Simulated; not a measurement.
# GeHO (doublet): PBE, r2SCAN, PBE0, B3LYP, wB97M-V, B2PLYP, RPA-PBE over vertical spin and charge gaps, cc-pVTZ, part 2 of 3

Gaussian basis; cc-pVTZ, all electrons in the functionals, frozen cores in the correlation of double hybrids and RPA. Earlier steps stand in the parts before.

### Step 13. PBE0, charge 1, triplet

File in.yaml:

```yaml
crystal:
  periodic: [false, false, false]
  atoms:
    - {symbol: Ge, position_ang: [0.000000, -0.040516, 0.285357]}
    - {symbol: O, position_ang: [0.000000, 0.097280, -1.360296]}
    - {symbol: H, position_ang: [0.000000, 1.375714, 1.027442]}
basis:
  gaussian: {orbitals: cc-pVTZ}
total_charge: 1
magnetization: {spin_polarized: true, initial_magnetization: 2}
hamiltonian: {xc: {name: PBE0}}
output: {forces: true, orbitals: {seedname: orbitals}}
```

Launch:

```sh
$ dft run in.yaml --threads 1 --pin off --events-out ev --progress --plain --max-ram 4096MiB --backend cpu
```

The program printed (excerpt; [...] marks lines left out):

```text
Functional definition: PBE0
  name "PBE0"
  cite "Adamo & Barone, J. Chem. Phys. 110, 6158 (1999) doi:10.1063/1.478522"
  cite "Perdew, Burke & Ernzerhof, Phys. Rev. Lett. 77, 3865 (1996) doi:10.1103/PhysRevLett.77.3865"
  parent pbe
[...]
641 factors; their error is unknown
[...]
mean field -58561.48913587 eV, -2152.0950313402 hartree, gradient 6.1e-6 eV, S^2 2.009707; 3 other end points of the search recorded, 0 dependent functions left out
[...]
reference -58561.48915997 eV, -2152.0950322257 hartree; 21, 19 occupied and 66, 68 virtual orbitals, 641 factors
Total energy: -58561.48915997 eV, -2152.0950322257 hartree
Atom 0 at     0.000000    -0.040516     0.285357 Å, force     0.000000    -0.267009     4.102542 eV/Å
Atom 1 at     0.000000     0.097280    -1.360296 Å, force    -0.000000     0.422703    -3.910239 eV/Å
Atom 2 at     0.000000     1.375714     1.027442 Å, force    -0.000000    -0.155694    -0.192303 eV/Å
Dipole moment:     0.000000     0.015519     0.450237 e Å
```

Run time: 5.5 s. Hardware: 1 thread of AMD EPYC 7R13, shared host.

From the report: ⟨S²⟩ of the determinant 2.010 (pure triplet: 2.00).

From charge 0, doublet: +1028.4 kJ/mol.

### Step 14. B3LYP, charge 0, doublet

File in.yaml:

```yaml
crystal:
  periodic: [false, false, false]
  atoms:
    - {symbol: Ge, position_ang: [0.000000, -0.040516, 0.285357]}
    - {symbol: O, position_ang: [0.000000, 0.097280, -1.360296]}
    - {symbol: H, position_ang: [0.000000, 1.375714, 1.027442]}
basis:
  gaussian: {orbitals: cc-pVTZ}
magnetization: {spin_polarized: true, initial_magnetization: 1}
hamiltonian: {xc: {name: B3LYP}}
```

Same command.

The program printed (excerpt; [...] marks lines left out):

```text
Functional definition: B3LYP
  name "B3LYP"
  cite "Stephens, Devlin, Chabalowski & Frisch, J. Phys. Chem. 98, 11623 (1994) doi:10.1021/j100096a001"
  cite "Becke, Phys. Rev. A 38, 3098 (1988) doi:10.1103/PhysRevA.38.3098"
  cite "Lee, Yang & Parr, Phys. Rev. B 37, 785 (1988) doi:10.1103/PhysRevB.37.785"
  cite "Vosko, Wilk & Nusair, Can. J. Phys. 58, 1200 (1980) doi:10.1139/p80-159"
[...]
641 factors; their error is unknown
[...]
mean field -58582.93248795 eV, -2152.8830599945 hartree, gradient 2.5e-5 eV, S^2 0.759651; 0 other end points of the search recorded, 0 dependent functions left out
reference -58582.93266441 eV, -2152.8830664791 hartree; 21, 20 occupied and 66, 67 virtual orbitals, 641 factors
Total energy: -58582.93266441 eV, -2152.8830664791 hartree
```

Run time: 2.1 s. Hardware: 1 thread of AMD EPYC 7R13, shared host.

From the report: ⟨S²⟩ of the determinant 0.760 (pure doublet: 0.75).

### Step 15. B3LYP, charge 0, quartet

in.yaml, as its differences from that of step 14:

```diff
@@ -8,3 +8,3 @@
   gaussian: {orbitals: cc-pVTZ}
-magnetization: {spin_polarized: true, initial_magnetization: 1}
+magnetization: {spin_polarized: true, initial_magnetization: 3}
 hamiltonian: {xc: {name: B3LYP}}
```

The command is unchanged.

The program printed (excerpt; [...] marks lines left out):

```text
Functional definition: B3LYP
  name "B3LYP"
  cite "Stephens, Devlin, Chabalowski & Frisch, J. Phys. Chem. 98, 11623 (1994) doi:10.1021/j100096a001"
  cite "Becke, Phys. Rev. A 38, 3098 (1988) doi:10.1103/PhysRevA.38.3098"
  cite "Lee, Yang & Parr, Phys. Rev. B 37, 785 (1988) doi:10.1103/PhysRevB.37.785"
  cite "Vosko, Wilk & Nusair, Can. J. Phys. 58, 1200 (1980) doi:10.1139/p80-159"
[...]
641 factors; their error is unknown
[...]
mean field -58579.30508393 eV, -2152.7497553554 hartree, gradient 1.8e-6 eV, S^2 3.756264; 6 other end points of the search recorded, 0 dependent functions left out
reference -58579.30527069 eV, -2152.7497622186 hartree; 22, 19 occupied and 65, 68 virtual orbitals, 641 factors
Total energy: -58579.30527069 eV, -2152.7497622186 hartree
```

Wall time 18 s (1 thread of AMD EPYC 7R13, shared host).

From the report: ⟨S²⟩ of the determinant 3.756 (pure quartet: 3.75).

From charge 0, doublet: +350.0 kJ/mol.

### Step 16. B3LYP, charge 1, singlet

in.yaml, as its differences from that of step 15:

```diff
@@ -8,3 +8,4 @@
   gaussian: {orbitals: cc-pVTZ}
-magnetization: {spin_polarized: true, initial_magnetization: 3}
+total_charge: 1
+magnetization: {spin_polarized: true, initial_magnetization: 0}
 hamiltonian: {xc: {name: B3LYP}}
```

Launched as before.

The program printed (excerpt; [...] marks lines left out):

```text
Functional definition: B3LYP
  name "B3LYP"
  cite "Stephens, Devlin, Chabalowski & Frisch, J. Phys. Chem. 98, 11623 (1994) doi:10.1021/j100096a001"
  cite "Becke, Phys. Rev. A 38, 3098 (1988) doi:10.1103/PhysRevA.38.3098"
  cite "Lee, Yang & Parr, Phys. Rev. B 37, 785 (1988) doi:10.1103/PhysRevB.37.785"
  cite "Vosko, Wilk & Nusair, Can. J. Phys. 58, 1200 (1980) doi:10.1139/p80-159"
[...]
641 factors; their error is unknown
[...]
mean field -58573.04143335 eV, -2152.5195704421 hartree, gradient 8.1e-6 eV, S^2 0.283622; 6 other end points of the search recorded, 0 dependent functions left out
reference -58573.04161410 eV, -2152.5195770845 hartree; 20, 20 occupied and 67, 67 virtual orbitals, 641 factors
Total energy: -58573.04161410 eV, -2152.5195770845 hartree
```

Wall time 6.5 s (1 thread of AMD EPYC 7R13, shared host).

From the report: ⟨S²⟩ of the determinant 0.284 (pure singlet: 0.00).

From charge 0, doublet: +954.3 kJ/mol.

### Step 17. B3LYP, charge 1, triplet

in.yaml, as its differences from that of step 16:

```diff
@@ -9,3 +9,3 @@
 total_charge: 1
-magnetization: {spin_polarized: true, initial_magnetization: 0}
+magnetization: {spin_polarized: true, initial_magnetization: 2}
 hamiltonian: {xc: {name: B3LYP}}
```

Launched as before.

The program printed (excerpt; [...] marks lines left out):

```text
Functional definition: B3LYP
  name "B3LYP"
  cite "Stephens, Devlin, Chabalowski & Frisch, J. Phys. Chem. 98, 11623 (1994) doi:10.1021/j100096a001"
  cite "Becke, Phys. Rev. A 38, 3098 (1988) doi:10.1103/PhysRevA.38.3098"
  cite "Lee, Yang & Parr, Phys. Rev. B 37, 785 (1988) doi:10.1103/PhysRevB.37.785"
  cite "Vosko, Wilk & Nusair, Can. J. Phys. 58, 1200 (1980) doi:10.1139/p80-159"
[...]
641 factors; their error is unknown
[...]
mean field -58572.06922954 eV, -2152.4838426111 hartree, gradient 5.6e-6 eV, S^2 2.009494; 3 other end points of the search recorded, 0 dependent functions left out
reference -58572.06941345 eV, -2152.4838493696 hartree; 21, 19 occupied and 66, 68 virtual orbitals, 641 factors
Total energy: -58572.06941345 eV, -2152.4838493696 hartree
```

Wall time 4.8 s (1 thread of AMD EPYC 7R13, shared host).

From the report: ⟨S²⟩ of the determinant 2.009 (pure triplet: 2.00).

From charge 0, doublet: +1048.1 kJ/mol.

### Step 18. wB97M-V, charge 0, doublet

in.yaml, as its differences from that of step 17:

```diff
@@ -8,4 +8,4 @@
   gaussian: {orbitals: cc-pVTZ}
-total_charge: 1
-magnetization: {spin_polarized: true, initial_magnetization: 2}
-hamiltonian: {xc: {name: B3LYP}}
+magnetization: {spin_polarized: true, initial_magnetization: 1}
+hamiltonian: {xc: {name: wB97M-V}}
+output: {forces: true, orbitals: {seedname: orbitals}}
```

Launched as before.

The program printed:

```text
Functional definition: wB97M-V
  name "wB97M-V"
  cite "Mardirossian & Head-Gordon, J. Chem. Phys. 144, 214110 (2016) doi:10.1063/1.4952647"
  cite "Becke, J. Chem. Phys. 107, 8554 (1997) doi:10.1063/1.475007"
  cite "Vydrov & Van Voorhis, J. Chem. Phys. 133, 244103 (2010) doi:10.1063/1.3521275"
  # Of w^i u^j: cxij and so on, Table III.
  parameter omega = 0.3/bohr
  parameter cx = 0.15
  parameter cx01 = 1.007
  parameter cx10 = 0.259
  parameter css00 = 0.443
  parameter css04 = -1.437
  parameter css10 = -4.535
  parameter css20 = -3.390
  parameter css43 = 4.278
  parameter cos00 = 1.000
  parameter cos10 = 1.358
  parameter cos20 = 2.924
  parameter cos21 = -8.812
  parameter cos60 = -1.390
  parameter cos61 = 9.142
  parameter b = 6.0
  parameter c = 0.01
  gx(w, u) = 1 - cx + cx01*u + cx10*w
  gss(w, u) = css00 + css04*u^4 + css10*w + css20*w^2 + css43*w^4*u^3
  gos(w, u) = cos00 + cos10*w + (cos20 + cos21*u)*w^2 + (cos60 + cos61*u)*w^6
  exchange = spin_sum(e_x_unif_sr(omega)*gx(b97_w, b97_u_x)) + cx*exact_x_sr(omega) + exact_x_lr(omega)
  correlation = spin_sum(e_c_pw_mod_same_spin*gss(b97_w, b97_u_same))
      + integral(e_c_pw_mod_opposite_spin*gos(b97_w_opposite, b97_u_opposite)) + vv10(b, c)
634 factors; their error is unknown
119 factors; integrals over basis functions are off by at most 2.4e-5 eV
mean field evaluation 1: about -58569.4899 eV, gradient 4.5e1 eV
mean field evaluation 2: about -58524.7863 eV, gradient 1.1e2 eV
mean field evaluation 4: about -58577.5703 eV, gradient 2.2e0 eV
mean field evaluation 8: about -58577.6140 eV, gradient 1.3e-1 eV
mean field evaluation 16: about -58577.7384 eV, gradient 1.6e-3 eV
mean field -58577.73840604 eV, -2152.6921810048 hartree, gradient 2.3e-5 eV, S^2 0.761560; 0 other end points of the search recorded, 0 dependent functions left out
the calculation of the forces begins
reference -58577.73844092 eV, -2152.6921822865 hartree; 21, 20 occupied and 66, 67 virtual orbitals, 634 factors
Total energy: -58577.73844092 eV, -2152.6921822865 hartree
Atom 0 at     0.000000    -0.040516     0.285357 Å, force    -0.000000     0.126186    -0.246680 eV/Å
Atom 1 at     0.000000     0.097280    -1.360296 Å, force    -0.000000    -0.027657     0.294865 eV/Å
Atom 2 at     0.000000     1.375714     1.027442 Å, force     0.000000    -0.098529    -0.048185 eV/Å
Dipole moment:     0.000000     0.000302     0.683388 e Å
```

Run time: 8.5 s. Hardware: 1 thread of AMD EPYC 7R13, shared host.

From the report: ⟨S²⟩ of the determinant 0.762 (pure doublet: 0.75).

### Step 19. wB97M-V, charge 0, quartet

in.yaml, as its differences from that of step 18:

```diff
@@ -8,4 +8,4 @@
   gaussian: {orbitals: cc-pVTZ}
-magnetization: {spin_polarized: true, initial_magnetization: 1}
+magnetization: {spin_polarized: true, initial_magnetization: 3}
 hamiltonian: {xc: {name: wB97M-V}}
-output: {forces: true, orbitals: {seedname: orbitals}}
+output: {orbitals: {seedname: orbitals}}
```

Same command.

The program printed (excerpt; [...] marks lines left out):

```text
Functional definition: wB97M-V
  name "wB97M-V"
  cite "Mardirossian & Head-Gordon, J. Chem. Phys. 144, 214110 (2016) doi:10.1063/1.4952647"
  cite "Becke, J. Chem. Phys. 107, 8554 (1997) doi:10.1063/1.475007"
  cite "Vydrov & Van Voorhis, J. Chem. Phys. 133, 244103 (2010) doi:10.1063/1.3521275"
  # Of w^i u^j: cxij and so on, Table III.
[...]
  gx(w, u) = 1 - cx + cx01*u + cx10*w
[...]
      + integral(e_c_pw_mod_opposite_spin*gos(b97_w_opposite, b97_u_opposite)) + vv10(b, c)
634 factors; their error is unknown
119 factors; integrals over basis functions are off by at most 2.4e-5 eV
[...]
mean field -58574.25123094 eV, -2152.5640296836 hartree, gradient 2.9e-6 eV, S^2 3.756704; 3 other end points of the search recorded, 0 dependent functions left out
reference -58574.25126418 eV, -2152.5640309051 hartree; 22, 19 occupied and 65, 68 virtual orbitals, 634 factors
Total energy: -58574.25126418 eV, -2152.5640309051 hartree
```

It took 22 s on 1 thread of AMD EPYC 7R13, shared host; peak memory 0.33 GiB.

From the report: ⟨S²⟩ of the determinant 3.757 (pure quartet: 3.75).

From charge 0, doublet: +336.5 kJ/mol.

### Step 20. wB97M-V, charge 1, singlet

in.yaml, as its differences from that of step 19:

```diff
@@ -8,3 +8,4 @@
   gaussian: {orbitals: cc-pVTZ}
-magnetization: {spin_polarized: true, initial_magnetization: 3}
+total_charge: 1
+magnetization: {spin_polarized: true, initial_magnetization: 0}
 hamiltonian: {xc: {name: wB97M-V}}
```

Launched as before.

The program printed (excerpt; [...] marks lines left out):

```text
Functional definition: wB97M-V
  name "wB97M-V"
  cite "Mardirossian & Head-Gordon, J. Chem. Phys. 144, 214110 (2016) doi:10.1063/1.4952647"
  cite "Becke, J. Chem. Phys. 107, 8554 (1997) doi:10.1063/1.475007"
  cite "Vydrov & Van Voorhis, J. Chem. Phys. 133, 244103 (2010) doi:10.1063/1.3521275"
  # Of w^i u^j: cxij and so on, Table III.
[...]
  gx(w, u) = 1 - cx + cx01*u + cx10*w
[...]
      + integral(e_c_pw_mod_opposite_spin*gos(b97_w_opposite, b97_u_opposite)) + vv10(b, c)
634 factors; their error is unknown
119 factors; integrals over basis functions are off by at most 2.4e-5 eV
[...]
mean field -58567.94830304 eV, -2152.3324013556 hartree, gradient 5.3e-5 eV, S^2 0.375243; 5 other end points of the search recorded, 0 dependent functions left out
reference -58567.94833861 eV, -2152.3324026627 hartree; 20, 20 occupied and 67, 67 virtual orbitals, 634 factors
Total energy: -58567.94833861 eV, -2152.3324026627 hartree
```

Run time: 28 s. Hardware: 1 thread of AMD EPYC 7R13, shared host; peak memory 0.32 GiB.

From the report: ⟨S²⟩ of the determinant 0.375 (pure singlet: 0.00).

From charge 0, doublet: +944.6 kJ/mol.

### Step 21. wB97M-V, charge 1, triplet

in.yaml, as its differences from that of step 20:

```diff
@@ -9,4 +9,4 @@
 total_charge: 1
-magnetization: {spin_polarized: true, initial_magnetization: 0}
+magnetization: {spin_polarized: true, initial_magnetization: 2}
 hamiltonian: {xc: {name: wB97M-V}}
-output: {orbitals: {seedname: orbitals}}
+output: {forces: true, orbitals: {seedname: orbitals}}
```

Same command.

The program printed:

```text
Functional definition: wB97M-V
  name "wB97M-V"
  cite "Mardirossian & Head-Gordon, J. Chem. Phys. 144, 214110 (2016) doi:10.1063/1.4952647"
  cite "Becke, J. Chem. Phys. 107, 8554 (1997) doi:10.1063/1.475007"
  cite "Vydrov & Van Voorhis, J. Chem. Phys. 133, 244103 (2010) doi:10.1063/1.3521275"
  # Of w^i u^j: cxij and so on, Table III.
  parameter omega = 0.3/bohr
  parameter cx = 0.15
  parameter cx01 = 1.007
  parameter cx10 = 0.259
  parameter css00 = 0.443
  parameter css04 = -1.437
  parameter css10 = -4.535
  parameter css20 = -3.390
  parameter css43 = 4.278
  parameter cos00 = 1.000
  parameter cos10 = 1.358
  parameter cos20 = 2.924
  parameter cos21 = -8.812
  parameter cos60 = -1.390
  parameter cos61 = 9.142
  parameter b = 6.0
  parameter c = 0.01
  gx(w, u) = 1 - cx + cx01*u + cx10*w
  gss(w, u) = css00 + css04*u^4 + css10*w + css20*w^2 + css43*w^4*u^3
  gos(w, u) = cos00 + cos10*w + (cos20 + cos21*u)*w^2 + (cos60 + cos61*u)*w^6
  exchange = spin_sum(e_x_unif_sr(omega)*gx(b97_w, b97_u_x)) + cx*exact_x_sr(omega) + exact_x_lr(omega)
  correlation = spin_sum(e_c_pw_mod_same_spin*gss(b97_w, b97_u_same))
      + integral(e_c_pw_mod_opposite_spin*gos(b97_w_opposite, b97_u_opposite)) + vv10(b, c)
634 factors; their error is unknown
119 factors; integrals over basis functions are off by at most 2.4e-5 eV
mean field evaluation 1: about -58541.9534 eV, gradient 7.7e1 eV
mean field evaluation 2: about -58384.3819 eV, gradient 1.5e2 eV
mean field evaluation 4: about -58565.7227 eV, gradient 4.6e0 eV
mean field evaluation 8: about -58566.6827 eV, gradient 1.3e0 eV
mean field evaluation 16: about -58567.0868 eV, gradient 1.7e-1 eV
mean field evaluation 32: about -58567.0869 eV, gradient 8.6e-6 eV
mean field -58567.08688674 eV, -2152.3007448903 hartree, gradient 8.6e-6 eV, S^2 2.010225; 3 other end points of the search recorded, 0 dependent functions left out
the calculation of the forces begins
reference -58567.08692157 eV, -2152.3007461703 hartree; 21, 19 occupied and 66, 68 virtual orbitals, 634 factors
Total energy: -58567.08692157 eV, -2152.3007461703 hartree
Atom 0 at     0.000000    -0.040516     0.285357 Å, force    -0.000000    -0.170491     4.242396 eV/Å
Atom 1 at     0.000000     0.097280    -1.360296 Å, force    -0.000000     0.432362    -3.991099 eV/Å
Atom 2 at     0.000000     1.375714     1.027442 Å, force    -0.000000    -0.261872    -0.251297 eV/Å
Dipole moment:     0.000000     0.007473     0.455265 e Å
```

It took 19 s on 1 thread of AMD EPYC 7R13, shared host; peak memory 0.33 GiB.

From the report: ⟨S²⟩ of the determinant 2.010 (pure triplet: 2.00).

From charge 0, doublet: +1027.7 kJ/mol.

### Step 22. B2PLYP, charge 0, doublet

File in.yaml:

```yaml
crystal:
  periodic: [false, false, false]
  atoms:
    - {symbol: Ge, position_ang: [0.000000, -0.040516, 0.285357]}
    - {symbol: O, position_ang: [0.000000, 0.097280, -1.360296]}
    - {symbol: H, position_ang: [0.000000, 1.375714, 1.027442]}
basis:
  gaussian: {orbitals: cc-pVTZ}
magnetization: {spin_polarized: true, initial_magnetization: 1}
hamiltonian: {xc: {name: B2PLYP}}
correlation: {electrons: outside_noble_gas}
```

Same command.

The program printed (excerpt; [...] marks lines left out):

```text
Functional definition: B2PLYP
  name "B2PLYP"
  cite "Grimme, J. Chem. Phys. 124, 034108 (2006) doi:10.1063/1.2148954"
  cite "Becke, Phys. Rev. A 38, 3098 (1988) doi:10.1103/PhysRevA.38.3098"
  cite "Lee, Yang & Parr, Phys. Rev. B 37, 785 (1988) doi:10.1103/PhysRevB.37.785"
[...]
541 factors; integrals over basis functions are off by at most 1.3e-3 eV
[...]
mean field -58566.00729324 eV, -2152.2610705612 hartree, gradient 7.2e-6 eV, S^2 0.778996; 6 other end points of the search recorded, 0 dependent functions left out
15 core orbitals not correlated: weight in the atoms' cores, before any rotation towards them, 0.984 or more for the frozen orbitals, at most 0.019 for the correlated occupied ones
reference -58566.00740496 eV, -2152.2610746666 hartree; 6, 5 occupied and 66, 67 virtual orbitals, 541 factors
second order -11.64803662 eV of doubles, -0.00000000 eV of singles
Total energy: -58569.15237485 eV, -2152.3766501782 hartree
```

Wall time 7.5 s (1 thread of AMD EPYC 7R13, shared host).

From the report: ⟨S²⟩ of the determinant 0.779 (pure doublet: 0.75).

(Continued in part 3 of 3.)
